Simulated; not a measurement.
# The first electron to leave Rb⁸⁺

Aim: remove one electron from each of the outer sub-shells of Rb⁸⁺ ([Ar] 3d10 4s1) in turn, let the ion relax, and find the cheapest removal. The parent's configuration is the lowest that an earlier search found at this level.

Program: a radial shooting solver on a logarithmic mesh, Libxc functionals. Level of theory: Dirac Kohn-Sham, relativistic LDA (MacDonald-Vosko exchange, VWN5 correlation), spin-unpolarised, spherical densities, finite nucleus. These are calculated values, not measurements, unless marked.

2 further runs of the same task are left out: 2 set aside as unsound or not needed.

## 1. The system

| Item | Value |
| --- | --- |
| element | rubidium (Z = 37) |
| charge | +8 |
| electrons | 29 |
| configuration | [Ar] 3d10 4s1 |
| nuclear rms radius | 4.2036 fm |

A shell typed twice in an input gives the lower j, then the higher j.

## 2. The parent, Rb⁸⁺

The parent was computed earlier with the same settings: E = -2956.012695 hartree. Its outer levels (eV):

```csv
level,occupation,energy (eV)
2p1/2,2,-1951.8
2p3/2,4,-1891.4
3s1/2,2,-427.70
3p1/2,2,-361.84
3p3/2,4,-352.63
3d3/2,4,-236.26
3d5/2,6,-234.66
4s1/2,1,-143.20
```

## 3. Remove 4s1/2: [Ar] 3d10

The run's settings:

```text
Z 37
configuration [Ar] 3d10
relativity Dirac
functional lda_x_rel,vwn5
spin unpolarised
j_filling energy
nucleus finite rms 4.2036 fm
c 137.035999084
```

## 4. Remove 3d5/2: [Ar] 3d(3/2: 4, 5/2: 5) 4s1

Changes since step 3:

```diff
@@ -1,3 +1,3 @@
 Z 37
-configuration [Ar] 3d10
+configuration [Ar] 3d4 3d5 4s1
 relativity Dirac
```

## 5. Remove 3d3/2: [Ar] 3d(3/2: 3, 5/2: 6) 4s1

Changes since step 4:

```diff
@@ -1,3 +1,3 @@
 Z 37
-configuration [Ar] 3d4 3d5 4s1
+configuration [Ar] 3d3 3d6 4s1
 relativity Dirac
```

## 6. Remove 3p3/2: [Ne] 3s2 3p(1/2: 2, 3/2: 3) 3d10 4s1

Changes since step 5:

```diff
@@ -1,3 +1,3 @@
 Z 37
-configuration [Ar] 3d3 3d6 4s1
+configuration [Ne] 3s2 3p2 3p3 3d10 4s1
 relativity Dirac
```

What does the calculation give? Wanted: for each run, case; final configuration; Δ-SCF; −ε of the level emptied.

The runs gave:

```csv
case,final configuration,Δ-SCF (eV),−ε of the level emptied (eV)
remove 4s1/2,[Ar] 3d10,151.72,143.20
remove 3d5/2,"[Ar] 3d(3/2: 4, 5/2: 5) 4s1",253.84,234.66
remove 3d3/2,"[Ar] 3d(3/2: 3, 5/2: 6) 4s1",255.52,236.26
remove 3p3/2,"[Ne] 3s2 3p(1/2: 2, 3/2: 3) 3d10 4s1",371.68,352.63
```

The 4s1/2 electron leaves first, at 151.72 eV; the next cheapest, 3d5/2, costs 253.84 eV. 4s1/2 is also the highest occupied level of the parent. NIST lists 150.63 eV (measured), between the same two configurations. Spin polarisation and multiplet splitting are left out, so open shells lie too high by an amount that depends on their filling.

**Sources of the measured values.**

NIST reports: ionisation energy of Rb⁸⁺ 150.628 ± 0.025 eV.

Time and hardware: 5 timed runs behind this took 0.09 to 0.1 s of wall time each (median 0.1 s), on one thread (processor not recorded).
